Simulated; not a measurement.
# C3H12FN3Zr: one molecule under many settings

Aim: run C3H12FN3Zr under a spread of inputs, and see what each costs and gives.

Method: the settings change from run to run; program: unnamed code, Gaussian basis.

### Step 1. The molecule

The structure was relaxed beforehand with PBE0-D4 in a triple-zeta def2 set. Zr takes a core potential in def2 sets; no spin-orbit term is included.

SMILES `C[NH][Zr]([F])([NH]C)[NH]C`, 20 atoms, charge 0, spin multiplicity 1.

Atoms are counted from 1 here; the program's logs count them from 0.

Bond lengths: C1–N2 1.449 Å, C1–H9 1.097 Å, C1–H10 1.096 Å, C1–H11 1.097 Å, N2–Zr3 2.035 Å, N2–H12 1.011 Å, Zr3–F4 1.941 Å, Zr3–N5 2.036 Å, Zr3–N7 2.036 Å, N5–C6 1.448 Å, N5–H13 1.015 Å, C6–H14 1.092 Å, C6–H15 1.097 Å, C6–H16 1.097 Å, N7–C8 1.448 Å, N7–H17 1.011 Å, C8–H18 1.096 Å, C8–H19 1.097 Å and more. Angles: N2–C1–H9 112.4°, N2–C1–H10 110.2°, N2–C1–H11 112.8°, H9–C1–H10 106.6°, H9–C1–H11 107.9°, H10–C1–H11 106.6°, C1–N2–Zr3 123.8°, C1–N2–H12 111.8°, Zr3–N2–H12 124.3°, N2–Zr3–F4 111.9°, N2–Zr3–N5 107.6°, N2–Zr3–N7 106.5°, F4–Zr3–N5 111.8°, F4–Zr3–N7 112.1°, N5–Zr3–N7 106.7°, Zr3–N5–C6 132.4°, Zr3–N5–H13 116.8°, C6–N5–H13 110.5° and more.

Coordinates:

```mol
C3H12FN3Zr
  3D, bonds by distance, orders not assigned

 20 19  0  0  0  0  0  0  0  0999 V2000
    2.7513    0.0793   -1.7820 C   0  0
    1.7538    0.7594   -0.9816 N   0  0
   -0.1430    0.0721   -0.7152 Zr  0  0
   -0.9190   -0.5719   -2.3739 F   0  0
   -1.2384    1.5853    0.0952 N   0  0
   -1.6958    1.8467    1.4441 C   0  0
   -0.0340   -1.3902    0.6968 N   0  0
   -1.1050   -2.3230    0.9812 C   0  0
    3.6508   -0.1711   -1.2056 H   0  0
    2.3503   -0.8668   -2.1635 H   0  0
    3.0636    0.6623   -2.6572 H   0  0
    2.0901    1.6495   -0.6407 H   0  0
   -1.6259    2.2667   -0.5500 H   0  0
   -1.3013    1.0838    2.1189 H   0  0
   -1.3543    2.8205    1.8171 H   0  0
   -2.7898    1.8247    1.5284 H   0  0
    0.7963   -1.5967    1.2349 H   0  0
   -1.9822   -2.0919    0.3661 H   0  0
   -1.4347   -2.2761    2.0267 H   0  0
   -0.8329   -3.3625    0.7603 H   0  0
  1  2  8  0
  2  3  8  0
  3  4  8  0
  3  5  8  0
  5  6  8  0
  3  7  8  0
  7  8  8  0
  1  9  8  0
  1 10  8  0
  1 11  8  0
  2 12  8  0
  5 13  8  0
  6 14  8  0
  6 15  8  0
  6 16  8  0
  7 17  8  0
  8 18  8  0
  8 19  8  0
  8 20  8  0
M  END
```

### Step 2. rPW86-PBE/def2-SVP

Options: rVV10 dispersion, the search for lower states set to off.

in.yaml reads:

```yaml
crystal:
  periodic: [false, false, false]
  atoms:
    - {symbol: C, position_ang: [2.751339, 0.079268, -1.782017]}
    - {symbol: N, position_ang: [1.753838, 0.759441, -0.981610]}
    - {symbol: Zr, position_ang: [-0.142990, 0.072114, -0.715178]}
    - {symbol: F, position_ang: [-0.919049, -0.571889, -2.373944]}
    - {symbol: N, position_ang: [-1.238360, 1.585273, 0.095165]}
    - {symbol: C, position_ang: [-1.695773, 1.846657, 1.444066]}
    - {symbol: N, position_ang: [-0.034049, -1.390218, 0.696795]}
    - {symbol: C, position_ang: [-1.105013, -2.323036, 0.981172]}
    - {symbol: H, position_ang: [3.650825, -0.171104, -1.205600]}
    - {symbol: H, position_ang: [2.350295, -0.866777, -2.163464]}
    - {symbol: H, position_ang: [3.063623, 0.662309, -2.657154]}
    - {symbol: H, position_ang: [2.090059, 1.649499, -0.640674]}
    - {symbol: H, position_ang: [-1.625921, 2.266687, -0.549986]}
    - {symbol: H, position_ang: [-1.301314, 1.083810, 2.118853]}
    - {symbol: H, position_ang: [-1.354308, 2.820486, 1.817140]}
    - {symbol: H, position_ang: [-2.789752, 1.824689, 1.528382]}
    - {symbol: H, position_ang: [0.796283, -1.596681, 1.234884]}
    - {symbol: H, position_ang: [-1.982174, -2.091900, 0.366128]}
    - {symbol: H, position_ang: [-1.434663, -2.276150, 2.026717]}
    - {symbol: H, position_ang: [-0.832877, -3.362468, 0.760317]}
basis:
  gaussian: {orbitals: def2-SVP}
hamiltonian: {xc: {name: rPW86-PBE}, dispersion: rvv10}
scf: {lower_state_search: off}
output: {forces: true}
```

The run is started by

```console
> dft run in.yaml --threads 5 --pin off --events-out ev --progress --plain --max-ram 66560MiB --backend cpu
```

Log, cut to the lines that bear on the results:

```text
Functional definition: rPW86-PBE+rVV10
  name "rPW86-PBE+rVV10"
  cite "Murray, Lee & Langreth, J. Chem. Theory Comput. 5, 2754 (2009) doi:10.1021/ct900365q"
  cite "Perdew, Burke & Ernzerhof, Phys. Rev. Lett. 77, 3865 (1996) doi:10.1103/PhysRevLett.77.3865"
  cite "Vydrov & Van Voorhis, J. Chem. Phys. 133, 244103 (2010) doi:10.1063/1.3521275"
  cite "Sabatini, Gorni & de Gironcoli, Phys. Rev. B 87, 041108(R) (2013) doi:10.1103/PhysRevB.87.041108"
  parent "pbe"
[...]
2112 factors; their error is unknown
[...]
mean field -11787.94167301 eV, -433.1988663294 hartree, gradient 9.6e-6 eV, S^2 0.000000; 0 other end points of the search recorded, 0 dependent functions left out
[...]
reference -11787.94188182 eV, -433.1988740031 hartree; 36, 36 occupied and 153, 153 virtual orbitals, 2112 factors
Total energy: -11787.94188182 eV, -433.1988740031 hartree
Atom 0 at     2.751339     0.079268    -1.782017 Å, force    -0.128334     0.132893     0.117772 eV/Å
Atom 1 at     1.753838     0.759441    -0.981610 Å, force    -0.068107    -0.168884     0.027872 eV/Å
Atom 2 at    -0.142990     0.072114    -0.715178 Å, force    -0.078582    -0.052161    -0.190117 eV/Å
Atom 3 at    -0.919049    -0.571889    -2.373944 Å, force    -0.220532    -0.170982    -0.466492 eV/Å
Atom 4 at    -1.238360     1.585273     0.095165 Å, force     0.148917    -0.137314     0.214934 eV/Å
Atom 5 at    -1.695773     1.846657     1.444066 Å, force     0.039009     0.006705    -0.193573 eV/Å
Atom 6 at    -0.034049    -1.390218     0.696795 Å, force    -0.140364     0.114200    -0.050713 eV/Å
Atom 7 at    -1.105013    -2.323036     0.981172 Å, force     0.185422     0.106620    -0.030003 eV/Å
Atom 8 at     3.650825    -0.171104    -1.205600 Å, force     0.477591    -0.145365     0.224175 eV/Å
Atom 9 at     2.350295    -0.866777    -2.163464 Å, force    -0.173224    -0.465656    -0.186417 eV/Å
Atom 10 at     3.063623     0.662309    -2.657154 Å, force     0.208185     0.251398    -0.448582 eV/Å
Atom 11 at     2.090059     1.649499    -0.640674 Å, force     0.233173     0.601545     0.217761 eV/Å
Atom 12 at    -1.625921     2.266687    -0.549986 Å, force    -0.250804     0.421515    -0.448637 eV/Å
Atom 13 at    -1.301314     1.083810     2.118853 Å, force     0.183456    -0.358498     0.354188 eV/Å
Atom 14 at    -1.354308     2.820486     1.817140 Å, force     0.130026     0.470864     0.241441 eV/Å
Atom 15 at    -2.789752     1.824689     1.528382 Å, force    -0.540393     0.014939     0.103480 eV/Å
Atom 16 at     0.796283    -1.596681     1.234884 Å, force     0.556625    -0.147561     0.370921 eV/Å
Atom 17 at    -1.982174    -2.091900     0.366128 Å, force    -0.439165     0.100391    -0.285095 eV/Å
Atom 18 at    -1.434663    -2.276150     2.026717 Å, force    -0.202475    -0.031579     0.506027 eV/Å
Atom 19 at    -0.832877    -3.362468     0.760317 Å, force     0.079574    -0.543071    -0.078942 eV/Å
Dipole moment:     0.206396     0.163480     0.378674 e Å
Checks for a lower state left out: stability, starts, cluster_reference, orbital_swaps, neighbouring_geometries, increment
```

Wall time 8.5 s (5 threads of AMD EPYC 7R13, shared host); peak memory 0.36 GiB.

Largest force 0.685 eV/Å, dipole 2.22 D.

### Step 3. LC-wPBE/def2-mTZVPP

Options: density fitting with def2-universal-jkfit, finite nuclei.

in.yaml, as its differences from that of step 2:

```diff
@@ -24,5 +24,4 @@
 basis:
-  gaussian: {orbitals: def2-SVP}
-hamiltonian: {xc: {name: rPW86-PBE}, dispersion: rvv10}
-scf: {lower_state_search: off}
+  gaussian: {orbitals: def2-mTZVPP, fitting: {mean_field: def2-universal-jkfit}, nuclear_model: gaussian}
+hamiltonian: {xc: {name: LC-wPBE}}
 output: {forces: true}
```

Same command.

Log, cut to the lines that bear on the results:

```text
Functional definition: LC-wPBE
  name "LC-wPBE"
  cite "Vydrov & Scuseria, J. Chem. Phys. 125, 234109 (2006) doi:10.1063/1.2409292"
  cite "Heyd & Scuseria, J. Chem. Phys. 120, 7274 (2004) doi:10.1063/1.1668634"
  cite "Ernzerhof & Perdew, J. Chem. Phys. 109, 3313 (1998) doi:10.1063/1.476928"
  cite "Perdew, Burke & Ernzerhof, Phys. Rev. Lett. 77, 3865 (1996) doi:10.1103/PhysRevLett.77.3865"
  parent pbe
[...]
1004 factors; integrals over basis functions are off by at most 1.6e0 eV
1004 factors; integrals over basis functions are off by at most 2.1e-5 eV
[...]
mean field -11776.79911906 eV, -432.7893850243 hartree, gradient 3.9e-5 eV, S^2 0.000000; 0 other end points of the search recorded, 0 dependent functions left out
[...]
reference -11776.79911907 eV, -432.7893850247 hartree; 36, 36 occupied and 210, 210 virtual orbitals, 1004 factors
[...]
Atom 10 at     3.063623     0.662309    -2.657154 Å, force    -0.029063    -0.013475     0.046801 eV/Å
Atom 11 at     2.090059     1.649499    -0.640674 Å, force    -0.037827    -0.027997     0.003697 eV/Å
Atom 12 at    -1.625921     2.266687    -0.549986 Å, force     0.024784    -0.033339     0.018224 eV/Å
Atom 13 at    -1.301314     1.083810     2.118853 Å, force    -0.016247     0.023740    -0.008025 eV/Å
Atom 14 at    -1.354308     2.820486     1.817140 Å, force    -0.007995    -0.049826    -0.028870 eV/Å
Atom 15 at    -2.789752     1.824689     1.528382 Å, force     0.056733    -0.007445    -0.021585 eV/Å
Atom 16 at     0.796283    -1.596681     1.234884 Å, force    -0.013692     0.031800    -0.029615 eV/Å
Atom 17 at    -1.982174    -2.091900     0.366128 Å, force     0.019625    -0.015172     0.019827 eV/Å
Atom 18 at    -1.434663    -2.276150     2.026717 Å, force     0.025779     0.007986    -0.050765 eV/Å
Atom 19 at    -0.832877    -3.362468     0.760317 Å, force     0.004075     0.055215     0.003832 eV/Å
Dipole moment:     0.192843     0.151504     0.373429 e Å
```

It took 8 s on 5 threads of AMD EPYC 7R13, shared host; peak memory 0.85 GiB.

Largest force 0.369 eV/Å, dipole 2.15 D.

### Step 4. wB97X/ANO-RCC-VTZP

in.yaml, as its differences from that of step 3:

```diff
@@ -24,4 +24,4 @@
 basis:
-  gaussian: {orbitals: def2-mTZVPP, fitting: {mean_field: def2-universal-jkfit}, nuclear_model: gaussian}
-hamiltonian: {xc: {name: LC-wPBE}}
+  gaussian: {orbitals: ANO-RCC-VTZP}
+hamiltonian: {xc: {name: wB97X}}
 output: {forces: true}
```

The run is started by

```console
> dft run in.yaml --threads 5 --pin off --events-out ev --progress --plain --max-ram 66560MiB --backend cuda --devices 0, --max-vram 37GiB
```

Log, cut to the lines that bear on the results:

```text
Functional definition: wB97X
  name "wB97X"
  cite "Chai & Head-Gordon, J. Chem. Phys. 128, 084106 (2008) doi:10.1063/1.2834918"
  cite "Becke, J. Chem. Phys. 107, 8554 (1997) doi:10.1063/1.475007"
[...]
  # The coefficients of nought are those of the uniform gas.
[...]
      + exact_x_lr(omega)
[...]
      + integral(e_c_pw_opposite_spin*poly(b97_u_opposite, 1, cos1, cos2, cos3, cos4))
2933 factors; their error is unknown
752 factors; integrals over basis functions are off by at most 6.7e-6 eV
[...]
mean field -108425.51404979 eV, -3984.5641478768 hartree, gradient 2.6e-5 eV, S^2 0.000000; 0 other end points of the search recorded, 0 dependent functions left out
[...]
reference -108425.51397748 eV, -3984.5641452194 hartree; 50, 50 occupied and 396, 396 virtual orbitals, 2933 factors
Total energy: -108425.51397748 eV, -3984.5641452194 hartree
Relativity: scalar
[...]
Atom 10 at     3.063623     0.662309    -2.657154 Å, force    -0.028816    -0.041855     0.069874 eV/Å
Atom 11 at     2.090059     1.649499    -0.640674 Å, force    -0.021947    -0.073975    -0.029877 eV/Å
Atom 12 at    -1.625921     2.266687    -0.549986 Å, force     0.034863    -0.043559     0.064215 eV/Å
Atom 13 at    -1.301314     1.083810     2.118853 Å, force    -0.021554     0.035497    -0.021363 eV/Å
Atom 14 at    -1.354308     2.820486     1.817140 Å, force    -0.023297    -0.079253    -0.028636 eV/Å
Atom 15 at    -2.789752     1.824689     1.528382 Å, force     0.086808    -0.000183    -0.011106 eV/Å
Atom 16 at     0.796283    -1.596681     1.234884 Å, force    -0.068709     0.011672    -0.038695 eV/Å
Atom 17 at    -1.982174    -2.091900     0.366128 Å, force     0.028864    -0.006003     0.014373 eV/Å
Atom 18 at    -1.434663    -2.276150     2.026717 Å, force     0.024850    -0.003381    -0.080281 eV/Å
Atom 19 at    -0.832877    -3.362468     0.760317 Å, force    -0.018306     0.082381     0.015567 eV/Å
Dipole moment:     0.201769     0.160378     0.373679 e Å
```

It took 24 s on 1 × H100 (card shared with other runs) with 5 threads of AMD EPYC 7R13, shared host; peak host memory 2 GiB.

Largest force 0.298 eV/Å, dipole 2.18 D.

### Step 5. wB97X-V/def2-TZVPP

This run has atoms shaken by 0.15 Å, finite nuclei.

in.yaml reads:

```yaml
crystal:
  periodic: [false, false, false]
  atoms:
    - {symbol: C, position_ang: [2.935450, 0.116774, -1.726092]}
    - {symbol: N, position_ang: [1.941172, 0.726125, -0.967224]}
    - {symbol: Zr, position_ang: [-0.083200, 0.426035, -0.867667]}
    - {symbol: F, position_ang: [-0.939128, -0.732553, -2.413113]}
    - {symbol: N, position_ang: [-1.150317, 1.562082, 0.095030]}
    - {symbol: C, position_ang: [-1.727557, 1.896267, 1.445950]}
    - {symbol: N, position_ang: [0.126562, -1.390701, 0.584231]}
    - {symbol: C, position_ang: [-1.057933, -2.444128, 0.846205]}
    - {symbol: H, position_ang: [3.595018, -0.377786, -1.313739]}
    - {symbol: H, position_ang: [2.444622, -1.242255, -2.284714]}
    - {symbol: H, position_ang: [3.062722, 0.460148, -2.671884]}
    - {symbol: H, position_ang: [1.954509, 1.743735, -0.943688]}
    - {symbol: H, position_ang: [-1.553221, 2.373541, -0.570805]}
    - {symbol: H, position_ang: [-1.233643, 1.262784, 2.043270]}
    - {symbol: H, position_ang: [-1.540739, 3.097269, 1.815845]}
    - {symbol: H, position_ang: [-2.825300, 1.863226, 1.736050]}
    - {symbol: H, position_ang: [0.679188, -1.875215, 1.337299]}
    - {symbol: H, position_ang: [-1.892580, -2.087611, 0.452809]}
    - {symbol: H, position_ang: [-1.489639, -2.505709, 2.230329]}
    - {symbol: H, position_ang: [-0.781266, -3.330228, 0.668528]}
basis:
  gaussian: {orbitals: def2-TZVPP, nuclear_model: gaussian}
hamiltonian: {xc: {name: wB97X-V}}
output: {forces: true}
```

The command is unchanged.

Log, cut to the lines that bear on the results:

```text
Functional definition: wB97X-V
  name "wB97X-V"
  cite "Mardirossian & Head-Gordon, Phys. Chem. Chem. Phys. 16, 9904 (2014) doi:10.1039/C3CP54374A"
  cite "Becke, J. Chem. Phys. 107, 8554 (1997) doi:10.1063/1.475007"
  cite "Vydrov & Van Voorhis, J. Chem. Phys. 133, 244103 (2010) doi:10.1063/1.3521275"
[...]
      + integral(e_c_pw_opposite_spin*poly(b97_u_opposite, cos0, cos1)) + vv10(b, c)
2212 factors; their error is unknown
574 factors; integrals over basis functions are off by at most 1.5e-5 eV
[...]
mean field -11770.96781435 eV, -432.5750885286 hartree, gradient 6.2e-5 eV, S^2 0.000000; 0 other end points of the search recorded, 0 dependent functions left out
[...]
reference -11770.96781026 eV, -432.5750883785 hartree; 36, 36 occupied and 405, 405 virtual orbitals, 2212 factors
Total energy: -11770.96781026 eV, -432.5750883785 hartree
[...]
Atom 10 at     3.062722     0.460148    -2.671884 Å, force     1.197928     1.684190    -2.605395 eV/Å
Atom 11 at     1.954509     1.743735    -0.943688 Å, force     1.045672     0.242715     0.076724 eV/Å
Atom 12 at    -1.553221     2.373541    -0.570805 Å, force     1.111277    -2.240158     1.296252 eV/Å
Atom 13 at    -1.233643     1.262784     2.043270 Å, force     1.814149    -2.111748     2.838463 eV/Å
Atom 14 at    -1.540739     3.097269     1.815845 Å, force     0.193981    -3.306097    -1.241176 eV/Å
Atom 15 at    -2.825300     1.863226     1.736050 Å, force     0.876505    -0.686013    -1.532947 eV/Å
Atom 16 at     0.679188    -1.875215     1.337299 Å, force     0.631414     1.970526    -1.390380 eV/Å
Atom 17 at    -1.892580    -2.087611     0.452809 Å, force    -3.812544     0.974348    -2.276220 eV/Å
Atom 18 at    -1.489639    -2.505709     2.230329 Å, force     1.563521     0.321640    -3.834812 eV/Å
Atom 19 at    -0.781266    -3.330228     0.668528 Å, force     1.993577    -6.895632    -1.769916 eV/Å
Dipole moment:    -0.031909     1.206996     0.157357 e Å
```

Wall time 14 s (1 × H100 (card shared with other runs) with 5 threads of AMD EPYC 7R13, shared host); peak host memory 1.1 GiB.

Largest force 10.924 eV/Å, dipole 5.85 D.

### Step 6. r2SCAN0/x2c-TZVPPall

Set apart from the defaults: atoms shaken by 0.08 Å, D3(BJ) with three-body dispersion, the search for lower states set to full.

in.yaml reads:

```yaml
crystal:
  periodic: [false, false, false]
  atoms:
    - {symbol: C, position_ang: [2.686148, 0.098481, -1.713404]}
    - {symbol: N, position_ang: [1.640793, 0.952859, -0.961347]}
    - {symbol: Zr, position_ang: [-0.097238, 0.125899, -0.758448]}
    - {symbol: F, position_ang: [-0.855436, -0.665830, -2.352363]}
    - {symbol: N, position_ang: [-1.193918, 1.579908, 0.192245]}
    - {symbol: C, position_ang: [-1.796096, 1.846445, 1.459340]}
    - {symbol: N, position_ang: [0.072721, -1.383781, 0.673685]}
    - {symbol: C, position_ang: [-1.131460, -2.292313, 1.071424]}
    - {symbol: H, position_ang: [3.628325, -0.101558, -1.255904]}
    - {symbol: H, position_ang: [2.500312, -0.800008, -2.146680]}
    - {symbol: H, position_ang: [3.147415, 0.609401, -2.680766]}
    - {symbol: H, position_ang: [2.114058, 1.676379, -0.610912]}
    - {symbol: H, position_ang: [-1.682307, 2.229450, -0.628283]}
    - {symbol: H, position_ang: [-1.258140, 1.174424, 2.169555]}
    - {symbol: H, position_ang: [-1.300037, 2.760616, 1.797185]}
    - {symbol: H, position_ang: [-2.802592, 1.927326, 1.427950]}
    - {symbol: H, position_ang: [0.644751, -1.523093, 1.076916]}
    - {symbol: H, position_ang: [-2.089273, -2.032659, 0.351399]}
    - {symbol: H, position_ang: [-1.427120, -2.340270, 2.068984]}
    - {symbol: H, position_ang: [-0.814178, -3.307912, 0.694467]}
basis:
  gaussian: {orbitals: x2c-TZVPPall}
hamiltonian: {xc: {name: r2SCAN0}, dispersion: d3bjatm}
scf: {lower_state_search: full}
output: {forces: true}
```

The command is unchanged.

Log:

```text
Functional definition: r2SCAN0
  name "r2SCAN0"
  cite "Bursch, Neugebauer, Ehlert & Grimme, J. Chem. Phys. 156, 134105 (2022) doi:10.1063/5.0086040"
  cite "Furness, Kaplan, Ning, Perdew & Sun, J. Phys. Chem. Lett. 11, 8208 (2020) doi:10.1021/acs.jpclett.0c02405"
  cite "Furness, Kaplan, Ning, Perdew & Sun, J. Phys. Chem. Lett. 11, 9248 (2020) doi:10.1021/acs.jpclett.0c03077"
  parent r2scan
  parameter a = 0.25
  parameter k0 = 0.174
  parameter k1 = 0.065
  parameter a1 = 4.9479
  exchange = (1 - a)*r2scan_x(k0 = k0, k1 = k1, a1 = a1) + a*exact_x
  correlation = r2scan_c
2492 factors; their error is unknown
mean field evaluation 1: about -108388.2279 eV, gradient 1.1e2 eV
mean field evaluation 2: about -108314.0368 eV, gradient 2.2e2 eV
mean field evaluation 4: about -108412.6454 eV, gradient 1.0e1 eV
mean field evaluation 8: about -108412.8368 eV, gradient 2.7e-1 eV
mean field evaluation 16: about -108413.1086 eV, gradient 2.5e-3 eV
mean field evaluation 32: about -108412.1374 eV, gradient 1.9e1 eV
mean field evaluation 64: about -108413.1081 eV, gradient 6.5e-1 eV
mean field evaluation 96: about -108413.1086 eV, gradient 6.5e-5 eV
mean field -108413.10858568 eV, -3984.1082554794 hartree, gradient 8.8e-5 eV, S^2 0.000000; 3 other end points of the search recorded, 0 dependent functions left out
the calculation of the forces begins
reference -108413.10860939 eV, -3984.1082563509 hartree; 50, 50 occupied and 414, 414 virtual orbitals, 2492 factors
Total energy: -108413.27314408 eV, -3984.1143028891 hartree
Relativity: scalar
Atom 0 at     2.686148     0.098481    -1.713404 Å, force     1.471214     4.679756    -1.489006 eV/Å
Atom 1 at     1.640793     0.952859    -0.961347 Å, force     2.104277    -4.542968    -3.145294 eV/Å
Atom 2 at    -0.097238     0.125899    -0.758448 Å, force    -2.446178    -1.245279     1.737675 eV/Å
Atom 3 at    -0.855436    -0.665830    -2.352363 Å, force    -0.022659     0.124284    -0.259721 eV/Å
Atom 4 at    -1.193918     1.579908     0.192245 Å, force    -1.571659     1.048860    -4.407875 eV/Å
Atom 5 at    -1.796096     1.846445     1.459340 Å, force     5.590488     0.357757     0.751754 eV/Å
Atom 6 at     0.072721    -1.383781     0.673685 Å, force   -32.461635     7.254782   -20.848428 eV/Å
Atom 7 at    -1.131460    -2.292313     1.071424 Å, force     0.794759     0.327370    -5.794731 eV/Å
Atom 8 at     3.628325    -0.101558    -1.255904 Å, force     0.297019     0.161078     1.615896 eV/Å
Atom 9 at     2.500312    -0.800008    -2.146680 Å, force    -2.154173    -2.795240    -0.648339 eV/Å
Atom 10 at     3.147415     0.609401    -2.680766 Å, force    -1.453483    -0.189830     1.721387 eV/Å
Atom 11 at     2.114058     1.676379    -0.610912 Å, force     1.848774     3.419251     1.573177 eV/Å
Atom 12 at    -1.682307     2.229450    -0.628283 Å, force     1.643437    -2.033010     2.784926 eV/Å
Atom 13 at    -1.258140     1.174424     2.169555 Å, force    -1.545347    -0.218880    -0.317476 eV/Å
Atom 14 at    -1.300037     2.760616     1.797185 Å, force    -0.889352     0.637826     0.224230 eV/Å
Atom 15 at    -2.802592     1.927326     1.427950 Å, force    -3.098817    -0.178460     0.510309 eV/Å
Atom 16 at     0.644751    -1.523093     1.076916 Å, force    30.334136    -7.633771    21.527289 eV/Å
Atom 17 at    -2.089273    -2.032659     0.351399 Å, force     2.441947    -0.419221     2.066908 eV/Å
Atom 18 at    -1.427120    -2.340270     2.068984 Å, force    -0.214398     0.418351     1.635046 eV/Å
Atom 19 at    -0.814178    -3.307912     0.694467 Å, force    -0.668350     0.827343     0.762274 eV/Å
Dipole moment:     0.265323     0.207784     0.295260 e Å
```

It took 23 s on 1 × H100 (card shared with other runs) with 5 threads of AMD EPYC 7R13, shared host; peak host memory 1.3 GiB.

Largest force 39.256 eV/Å, dipole 2.15 D.

(Part 1 of 2 ends here.)
